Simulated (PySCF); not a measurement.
# Ways to converge the SCF of CsF

Do solver options change the result for CsF, or only the number of cycles?

The runs use PySCF 2.14.0; each script names its method and basis.

3 further runs of the same task are left out: 3 that didn't finish.

## 1. Where the work starts

CsF: 2 atoms, charge 0, spin multiplicity 1.

Bond lengths: Cs1–F2 2.623 Å.

## 2. The base run

input.py

```python
from pyscf import gto, scf, mp

mol = gto.M(
    atom='Cs 0 0 0; F 0 0 2.623',
    basis='jorge-dzp-dkh',
    charge=0,
    spin=0,
    verbose=4,
)
mf = scf.RHF(mol)
mf = mf.sfx2c1e()
mf.kernel()
mp.MP2(mf, frozen=19).kernel()
mf.dip_moment()
print('orbital energies (hartree):', mf.mo_energy[..., max(0, mol.nelec[1]-3):mol.nelec[0]+3].round(4))
```

Launch:

```console
$ OMP_NUM_THREADS=1 python input.py
```

Its log is not repeated here.

It gives: E(SCF) = -7880.572326 Eh, 9 cycles, E(MP2) − E(SCF) = -0.24980 Eh, μ = 11.80 D (of the SCF density).

The bond length is a typed value, not an optimised one.

## 3. DIIS space off

Run 1 changes DIIS space: default → off.

Edit input.py of step 2 so:

```diff
@@ -11,2 +11,3 @@
 mf = mf.sfx2c1e()
+mf.diis = False
 mf.kernel()
```

Launch:

```console
$ OMP_NUM_THREADS=1 python input.py
```

What it wrote, shortened:

```text
[lines on the frontier levels of each cycle are left out]
PySCF version 2.14.0

[INPUT] verbose = 4
[INPUT] num. atoms = 2
[INPUT] num. electrons = 64
[INPUT] charge = 0
[INPUT] spin (= nelec alpha-beta = 2S) = 0
[INPUT] symmetry False subgroup None
[INPUT] Mole.unit = angstrom
[INPUT] Symbol           X                Y                Z      unit          X                Y                Z       unit  Magmom
[INPUT]  1 Cs     0.000000000000   0.000000000000   0.000000000000 AA    0.000000000000   0.000000000000   0.000000000000 Bohr   0.0
[INPUT]  2 F      0.000000000000   0.000000000000   2.623000000000 AA    0.000000000000   0.000000000000   4.956751624734 Bohr   0.0

nuclear repulsion = 99.8637893272589
number of shells = 24
number of NR pGTOs = 134
number of NR cGTOs = 56
basis = jorge-dzp-dkh
ecp = {}

******** <class 'pyscf.x2c.sfx2c1e.sfX2C1eRHF'> ********
method = sfX2C1eRHF
initial guess = minao
damping factor = 0
level_shift factor = 0
DIIS disabled
SCF conv_tol = 1e-09
SCF conv_tol_grad = None
SCF max_cycles = 50
direct_scf = True
direct_scf_tol = 1e-13

******** <class 'pyscf.x2c.sfx2c1e.SpinFreeX2CHelper'> ********
approx = 1e
xuncontract = 1
Set gradient conv threshold to 3.16228e-05
Initial guess from minao.
init E= -7879.36383428538
cycle= 1 E= -7880.4827949561  delta_E= -1.12  |g|= 0.712  |ddm|= 1.41
cycle= 2 E= -7880.53257682193  delta_E= -0.0498  |g|= 0.499  |ddm|= 0.926
cycle= 3 E= -7880.55628655311  delta_E= -0.0237  |g|= 0.317  |ddm|= 0.546
cycle= 4 E= -7880.56542931191  delta_E= -0.00914  |g|= 0.208  |ddm|= 0.35
cycle= 5 E= -7880.56951127661  delta_E= -0.00408  |g|= 0.133  |ddm|= 0.232
cycle= 6 E= -7880.57114610021  delta_E= -0.00163  |g|= 0.0861  |ddm|= 0.145
cycle= 7 E= -7880.57184146833  delta_E= -0.000695  |g|= 0.0553  |ddm|= 0.0953
cycle= 8 E= -7880.57212479986  delta_E= -0.000283  |g|= 0.0356  |ddm|= 0.0601
cycle= 9 E= -7880.57224325394  delta_E= -0.000118  |g|= 0.0229  |ddm|= 0.0392
cycle= 10 E= -7880.57229192446  delta_E= -4.87e-05  |g|= 0.0147  |ddm|= 0.0249
cycle= 11 E= -7880.57231213979  delta_E= -2.02e-05  |g|= 0.00947  |ddm|= 0.0162
cycle= 12 E= -7880.57232047681  delta_E= -8.34e-06  |g|= 0.00609  |ddm|= 0.0103
cycle= 13 E= -7880.57232393062  delta_E= -3.45e-06  |g|= 0.00392  |ddm|= 0.00667
cycle= 14 E= -7880.57232535727  delta_E= -1.43e-06  |g|= 0.00252  |ddm|= 0.00428
cycle= 15 E= -7880.57232594767  delta_E= -5.9e-07  |g|= 0.00162  |ddm|= 0.00276
cycle= 16 E= -7880.57232619171  delta_E= -2.44e-07  |g|= 0.00104  |ddm|= 0.00177
cycle= 17 E= -7880.57232629265  delta_E= -1.01e-07  |g|= 0.00067  |ddm|= 0.00114
cycle= 18 E= -7880.5723263344  delta_E= -4.17e-08  |g|= 0.000431  |ddm|= 0.000732
cycle= 19 E= -7880.57232635165  delta_E= -1.73e-08  |g|= 0.000277  |ddm|= 0.000471
cycle= 20 E= -7880.5723263588  delta_E= -7.14e-09  |g|= 0.000178  |ddm|= 0.000303
cycle= 21 E= -7880.57232636174  delta_E= -2.95e-09  |g|= 0.000115  |ddm|= 0.000195
cycle= 22 E= -7880.57232636296  delta_E= -1.22e-09  |g|= 7.37e-05  |ddm|= 0.000125
cycle= 23 E= -7880.57232636347  delta_E= -5.09e-10  |g|= 4.74e-05  |ddm|= 8.06e-05
cycle= 24 E= -7880.57232636368  delta_E= -2.07e-10  |g|= 3.05e-05  |ddm|= 5.18e-05
Extra cycle  E= -7880.57232636376  delta_E= -8.09e-11  |g|= 1.96e-05  |ddm|= 3.33e-05
converged SCF energy = -7880.57232636376

******** <class 'pyscf.mp.mp2.RMP2'> ********
nocc = 13, nmo = 37
frozen orbitals 19
E(RMP2) = -7880.82212303921  E_corr = -0.249796675447168
E(SCS-RMP2) = -7880.80933355309  E_corr = -0.237007189335395
E_corr(same-spin) = -0.0724024860013928
E_corr(oppo-spin) = -0.177394189445775
Dipole moment(X, Y, Z, Debye):  0.00000, -0.00000, -11.79990
orbital energies (hartree): [-0.3401 -0.3401 -0.3381 -0.0104  0.033   0.033 ]
```

Run time: 1.7 s. Hardware: 1 thread of Arm Neoverse V1, shared host.

Result: E(SCF) = -7880.572326 Eh (no change), 24 cycles, E(MP2) − E(SCF) = -0.24980 Eh, μ = 11.80 D (of the SCF density).

## 4. Initial guess mod_huckel

Run 2 changes initial guess: minao → mod_huckel.

Edit input.py of step 2 so:

```diff
@@ -11,2 +11,3 @@
 mf = mf.sfx2c1e()
+mf.init_guess = 'mod_huckel'
 mf.kernel()
```

Launch:

```console
$ OMP_NUM_THREADS=1 python input.py
```

What it wrote:

```text
[... 22 set-up lines left out, the same as in an earlier log ...]
initial guess = mod_huckel
[... 2 set-up lines left out, the same as in an earlier log ...]
DIIS = <class 'pyscf.scf.diis.CDIIS'>
diis_start_cycle = 1
diis_space = 8
diis_damp = 0
[... 10 set-up lines left out, the same as in an earlier log ...]
Initial guess from on-the-fly Huckel, doi:10.1021/acs.jctc.8b01089,
employing the updated GWH rule from doi:10.1021/ja00480a005.
Spherically averaged atomic HF for {'F', 'Cs'}
[... 1 set-up line left out, the same as in an earlier log ...]
******** <class 'pyscf.scf.atom_hf.AtomSphAverageRHF'> ********
method = AtomSphAverageRHF
[... 3 set-up lines left out, the same as in an earlier log ...]
DIIS = <class 'pyscf.scf.diis.CDIIS'>
diis_start_cycle = 1
diis_space = 8
diis_damp = 0
[... 5 set-up lines left out, the same as in an earlier log ...]
atom = Cs
[... 2 set-up lines left out, the same as in an earlier log ...]
init E= -7259.1180920408
cycle= 1 E= -7442.06330014214  delta_E= -183  |g|=    0  |ddm|= 3.34
cycle= 2 E= -7442.0764543202  delta_E= -0.0132  |g|=    0  |ddm|= 0.411
cycle= 3 E= -7442.07758568973  delta_E= -0.00113  |g|=    0  |ddm|= 0.234
cycle= 4 E= -7442.07763412512  delta_E= -4.84e-05  |g|=    0  |ddm|= 0.0233
cycle= 5 E= -7442.07763461439  delta_E= -4.89e-07  |g|=    0  |ddm|= 0.0118
cycle= 6 E= -7442.07763463812  delta_E= -2.37e-08  |g|=    0  |ddm|= 0.00297
cycle= 7 E= -7442.07763463813  delta_E= -9.09e-12  |g|=    0  |ddm|= 6.86e-05
Extra cycle  E= -7442.07763463814  delta_E= -5.46e-12  |g|=    0  |ddm|= 9.05e-07
Atomic HF for atom  Cs  converged. SCF energy = -7442.07763463814

******** <class 'pyscf.scf.atom_hf.AtomSphAverageRHF'> ********
method = AtomSphAverageRHF
initial guess = minao
damping factor = 0
level_shift factor = 0
DIIS = <class 'pyscf.scf.diis.CDIIS'>
diis_start_cycle = 1
diis_space = 8
diis_damp = 0
SCF conv_tol = 1e-09
SCF conv_tol_grad = None
SCF max_cycles = 50
direct_scf = True
direct_scf_tol = 1e-13
atom = F
Set gradient conv threshold to 3.16228e-05
[... 1 set-up line as earlier in the session ...]
init E= -99.0330021925272
cycle= 1 E= -99.0428086874955  delta_E= -0.00981  |g|=    0  |ddm|= 0.0297
cycle= 2 E= -99.0428119368992  delta_E= -3.25e-06  |g|=    0  |ddm|= 0.00377
cycle= 3 E= -99.0428125208665  delta_E= -5.84e-07  |g|=    0  |ddm|= 0.00146
cycle= 4 E= -99.042812551678  delta_E= -3.08e-08  |g|=    0  |ddm|= 0.000281
cycle= 5 E= -99.0428125521714  delta_E= -4.93e-10  |g|=    0  |ddm|= 4.52e-05
Extra cycle  E= -99.0428125521713  delta_E= 5.68e-14  |g|=    0  |ddm|= 2.28e-07
Atomic HF for atom  F  converged. SCF energy = -99.0428125521713

  HOMO = -0.570093104297316  LUMO = -0.0272162030544935  gap/eV = 14.77243
init E= -7772.21026980749
  HOMO = -0.158114617509465  LUMO = -0.0137418427776077  gap/eV = 3.92858
cycle= 1 E= -7880.51778248221  delta_E= -108  |g|= 1.66  |ddm|= 2.62
  HOMO = -0.456777459584174  LUMO = -0.0101441044478232  gap/eV = 12.15351
cycle= 2 E= -7880.55410652638  delta_E= -0.0363  |g|= 0.37  |ddm|= 0.64
  HOMO = -0.287234059716285  LUMO = -0.0105040322060552  gap/eV = 7.53021
cycle= 3 E= -7880.56886576085  delta_E= -0.0148  |g|= 0.148  |ddm|= 0.334
  HOMO = -0.341363543945421  LUMO = -0.0104231517558375  gap/eV = 9.00535
cycle= 4 E= -7880.57231221327  delta_E= -0.00345  |g|= 0.0113  |ddm|= 0.106
  HOMO = -0.338346966824655  LUMO = -0.0103900554946044  gap/eV = 8.92416
cycle= 5 E= -7880.57232599515  delta_E= -1.38e-05  |g|= 0.000728  |ddm|= 0.00656
  HOMO = -0.338113690237586  LUMO = -0.010382115083398  gap/eV = 8.91803
cycle= 6 E= -7880.5723263605  delta_E= -3.65e-07  |g|= 6.06e-05  |ddm|= 0.00238
  HOMO = -0.338079493802554  LUMO = -0.0103810404342481  gap/eV = 8.91713
cycle= 7 E= -7880.57232636361  delta_E= -3.11e-09  |g|= 1.32e-05  |ddm|= 0.000187
  HOMO = -0.338075437775649  LUMO = -0.010380752952587  gap/eV = 8.91703
cycle= 8 E= -7880.5723263638  delta_E= -1.96e-10  |g|= 4.06e-06  |ddm|= 5.85e-05
  HOMO = -0.338076693358617  LUMO = -0.0103806719488877  gap/eV = 8.91706
Extra cycle  E= -7880.57232636381  delta_E= -1e-11  |g|= 1.7e-06  |ddm|= 1.5e-05
converged SCF energy = -7880.57232636381

******** <class 'pyscf.mp.mp2.RMP2'> ********
nocc = 13, nmo = 37
frozen orbitals 19
E(RMP2) = -7880.82212341283  E_corr = -0.249797049015391
E(SCS-RMP2) = -7880.80933391018  E_corr = -0.237007546369268
E_corr(same-spin) = -0.07240259128754
E_corr(oppo-spin) = -0.177394457727851
Dipole moment(X, Y, Z, Debye):  0.00000, -0.00000, -11.79991
orbital energies (hartree): [-0.3401 -0.3401 -0.3381 -0.0104  0.033   0.033 ]
```

It took 1.6 s on 1 thread of Arm Neoverse V1, shared host.

Outcome: E(SCF) = -7880.572326 Eh (no change), 8 cycles, E(MP2) − E(SCF) = -0.24980 Eh, μ = 11.80 D (of the SCF density).

## 5. Smearing width 0.05 hartree

Run 3 changes smearing width: none → 0.05 hartree; step after the SCF: mp2 → none.

Edit input.py of step 2 so:

```diff
@@ -1,2 +1,2 @@
-from pyscf import gto, scf, mp
+from pyscf import gto, scf
 
@@ -11,4 +11,4 @@
 mf = mf.sfx2c1e()
+mf = scf.addons.smearing_(mf, sigma=0.05, method='fermi')
 mf.kernel()
-mp.MP2(mf, frozen=19).kernel()
 mf.dip_moment()
```

Launch:

```console
$ OMP_NUM_THREADS=1 python input.py
```

What it wrote:

```text
[... 20 set-up lines left out, the same as in an earlier log ...]
******** <class 'pyscf.scf.smearing.SmearingsfX2C1eRHF'> ********
method = SmearingsfX2C1eRHF
[... 18 set-up lines left out, the same as in an earlier log ...]
init E= -7879.36383428538
    sigma = 0.05  Optimized mu = -0.323773356162  entropy = 0.228976040927
    Total E(T) = -7880.47652918475  Free energy = -7880.4879779868  E0 = -7880.48225358577
cycle= 1 E= -7880.47652918475  delta_E= -1.11  |g|= 0.59  |ddm|=  1.4
    sigma = 0.05  Optimized mu = -0.0833248470056  entropy = 5.28850805904
    Total E(T) = -7879.94480961667  Free energy = -7880.20923501962  E0 = -7880.07702231814
cycle= 2 E= -7879.94480961667  delta_E= 0.532  |g|= 0.604  |ddm|= 1.77
    sigma = 0.05  Optimized mu = -0.239039345057  entropy = 0.639352954169
    Total E(T) = -7880.54095936595  Free energy = -7880.57292701366  E0 = -7880.55694318981
cycle= 3 E= -7880.54095936595  delta_E= -0.596  |g|= 0.147  |ddm|= 1.56
    sigma = 0.05  Optimized mu = -0.202481282691  entropy = 1.05728333916
    Total E(T) = -7880.53331580889  Free energy = -7880.58617997585  E0 = -7880.55974789237
cycle= 4 E= -7880.53331580889  delta_E= 0.00764  |g|= 0.0479  |ddm|= 0.153
    sigma = 0.05  Optimized mu = -0.189666828335  entropy = 1.25904216358
    Total E(T) = -7880.52460856432  Free energy = -7880.5875606725  E0 = -7880.55608461841
cycle= 5 E= -7880.52460856432  delta_E= 0.00871  |g|= 0.00278  |ddm|= 0.0726
    sigma = 0.05  Optimized mu = -0.188979715113  entropy = 1.27053098152
    Total E(T) = -7880.52403961108  Free energy = -7880.58756616016  E0 = -7880.55580288562
cycle= 6 E= -7880.52403961108  delta_E= 0.000569  |g|= 0.000278  |ddm|= 0.00837
    sigma = 0.05  Optimized mu = -0.189075462067  entropy = 1.26857000023
    Total E(T) = -7880.52413785097  Free energy = -7880.58756635098  E0 = -7880.55585210098
cycle= 7 E= -7880.52413785097  delta_E= -9.82e-05  |g|= 0.000119  |ddm|= 0.00267
    sigma = 0.05  Optimized mu = -0.18903623089  entropy = 1.26918508103
    Total E(T) = -7880.52410711033  Free energy = -7880.58756636438  E0 = -7880.55583673736
cycle= 8 E= -7880.52410711033  delta_E= 3.07e-05  |g|= 3.74e-05  |ddm|= 0.000575
    sigma = 0.05  Optimized mu = -0.189046572759  entropy = 1.26901224663
    Total E(T) = -7880.52411575305  Free energy = -7880.58756636538  E0 = -7880.55584105921
cycle= 9 E= -7880.52411575305  delta_E= -8.64e-06  |g|= 4.74e-06  |ddm|= 7.94e-05
    sigma = 0.05  Optimized mu = -0.189045383618  entropy = 1.26903370716
    Total E(T) = -7880.52411468004  Free energy = -7880.5875663654  E0 = -7880.55584052272
cycle= 10 E= -7880.52411468004  delta_E= 1.07e-06  |g|= 3.56e-07  |ddm|= 1.01e-05
    sigma = 0.05  Optimized mu = -0.189045346067  entropy = 1.26903412
    Total E(T) = -7880.5241146594  Free energy = -7880.5875663654  E0 = -7880.5558405124
cycle= 11 E= -7880.5241146594  delta_E= 2.06e-08  |g|= 2.12e-07  |ddm|= 2.14e-06
    sigma = 0.05  Optimized mu = -0.189045403665  entropy = 1.26903314938
    Total E(T) = -7880.52411470794  Free energy = -7880.5875663654  E0 = -7880.55584053667
cycle= 12 E= -7880.52411470794  delta_E= -4.85e-08  |g|= 7.51e-09  |ddm|= 3.43e-07
    sigma = 0.05  Optimized mu = -0.189045403795  entropy = 1.26903314858
    Total E(T) = -7880.52411470798  Free energy = -7880.58756636541  E0 = -7880.55584053669
cycle= 13 E= -7880.52411470798  delta_E= -4.09e-11  |g|= 4.15e-09  |ddm|= 2.45e-08
    sigma = 0.05  Optimized mu = -0.189045402869  entropy = 1.26903316628
    Total E(T) = -7880.52411470709  Free energy = -7880.58756636541  E0 = -7880.55584053625
Extra cycle  E= -7880.52411470709  delta_E= 8.84e-10  |g|= 2.26e-09  |ddm|= 1.96e-08
converged SCF energy = -7880.52411470709
Dipole moment(X, Y, Z, Debye):  0.00000, -0.00000, -9.86859
orbital energies (hartree): [-0.3821 -0.3821 -0.3788 -0.0124  0.0298  0.0298]
```

It took 1.5 s on 1 thread of Arm Neoverse V1, shared host.

Outcome: E(SCF) = -7880.524115 Eh (+1.3119 eV from the base), 13 cycles, μ = 9.87 D.

The energy is that at the smeared occupations, without the entropy term.

## 6. DIIS space 12

Run 4 changes DIIS space: default → 12.

Edit input.py of step 2 so:

```diff
@@ -11,2 +11,3 @@
 mf = mf.sfx2c1e()
+mf.diis_space = 12
 mf.kernel()
```

Launch:

```console
$ OMP_NUM_THREADS=1 python input.py
```

What it wrote, shortened:

```text
[lines on the frontier levels of each cycle are left out]
[... 27 set-up lines left out, the same as in an earlier log ...]
diis_space = 12
[... 12 set-up lines left out, the same as in an earlier log ...]
init E= -7879.36383428538
cycle= 1 E= -7880.4827949561  delta_E= -1.12  |g|= 0.712  |ddm|= 1.41
cycle= 2 E= -7880.53257682193  delta_E= -0.0498  |g|= 0.499  |ddm|= 0.926
cycle= 3 E= -7880.57228161655  delta_E= -0.0397  |g|= 0.00896  |ddm|= 0.354
cycle= 4 E= -7880.57232367877  delta_E= -4.21e-05  |g|= 0.00181  |ddm|= 0.0319
cycle= 5 E= -7880.57232624162  delta_E= -2.56e-06  |g|= 0.000365  |ddm|= 0.00877
cycle= 6 E= -7880.5723263517  delta_E= -1.1e-07  |g|= 9.17e-05  |ddm|= 0.00159
cycle= 7 E= -7880.57232636264  delta_E= -1.09e-08  |g|= 2.87e-05  |ddm|= 0.000426
cycle= 8 E= -7880.57232636381  delta_E= -1.17e-09  |g|= 3e-06  |ddm|= 0.000169
cycle= 9 E= -7880.57232636382  delta_E= -1.18e-11  |g|= 4.85e-07  |ddm|= 1.4e-05
Extra cycle  E= -7880.57232636383  delta_E= -3.64e-12  |g|= 1.81e-07  |ddm|= 9.53e-07
converged SCF energy = -7880.57232636383

******** <class 'pyscf.mp.mp2.RMP2'> ********
nocc = 13, nmo = 37
frozen orbitals 19
E(RMP2) = -7880.82212347922  E_corr = -0.249797115391463
E(SCS-RMP2) = -7880.80933397045  E_corr = -0.237007606626176
E_corr(same-spin) = -0.0724026136656686
E_corr(oppo-spin) = -0.177394501725794
Dipole moment(X, Y, Z, Debye):  0.00000, -0.00000, -11.79989
orbital energies (hartree): [-0.3401 -0.3401 -0.3381 -0.0104  0.033   0.033 ]
```

Run time: 1.5 s. Hardware: 1 thread of Arm Neoverse V1, shared host.

This run: E(SCF) = -7880.572326 Eh (no change), 9 cycles, E(MP2) − E(SCF) = -0.24980 Eh, μ = 11.80 D (of the SCF density).

## 7. Side by side

| run | E(SCF) (hartree) | from base (eV) | cycles | gap (eV) | SCF dipole (D) | after the SCF |
| --- | --- | --- | --- | --- | --- | --- |
| base | -7880.572326 | 0 | 9 | 8.92 | 11.80 | MP2 correlation -6.797 eV, core frozen |
| DIIS space off | -7880.572326 | 0.0000 | 24 | 8.92 | 11.80 | MP2 correlation -6.797 eV, core frozen |
| initial guess mod_huckel | -7880.572326 | 0.0000 | 8 | 8.92 | 11.80 | MP2 correlation -6.797 eV, core frozen |
| smearing width 0.05 hartree | -7880.524115 | +1.3119 | 13 | n/a | 9.87 | n/a |
| DIIS space 12 | -7880.572326 | 0.0000 | 9 | 8.92 | 11.80 | MP2 correlation -6.797 eV, core frozen |

Wall time on 1 thread of Arm Neoverse V1, shared host, start-up included: base 1.6 s; DIIS space off 1.7 s; initial guess mod_huckel 1.6 s; smearing width 0.05 hartree 1.5 s; DIIS space 12 1.5 s.

Distance from each run's final energy (log10 hartree) by cycle:

| run | cycle 1 | cycle 2 | cycle 3 | cycle 5 | cycle 8 | cycle 12 |
| --- | --- | --- | --- | --- | --- | --- |
| base | -1.0 | -1.4 | -4.3 | -6.9 | -10.7 | done |
| DIIS space off | -1.0 | -1.4 | -1.8 | -2.6 | -3.7 | -5.2 |
| initial guess mod_huckel | -1.3 | -1.7 | -2.5 | -6.4 | -11.0 | done |
| smearing width 0.05 hartree | -1.3 | -0.2 | -1.8 | -3.3 | -5.1 | -9.1 |
| DIIS space 12 | -1.0 | -1.4 | -4.3 | -6.9 | -10.7 | done |

What this shows: No change of the SCF energy comes from DIIS space off or initial guess mod_huckel or DIIS space 12. The base needs 9 cycles and the run with DIIS space off needs 24. The cycles with DIIS space 12 repeat those of the base digit for digit, so the setting never acted.
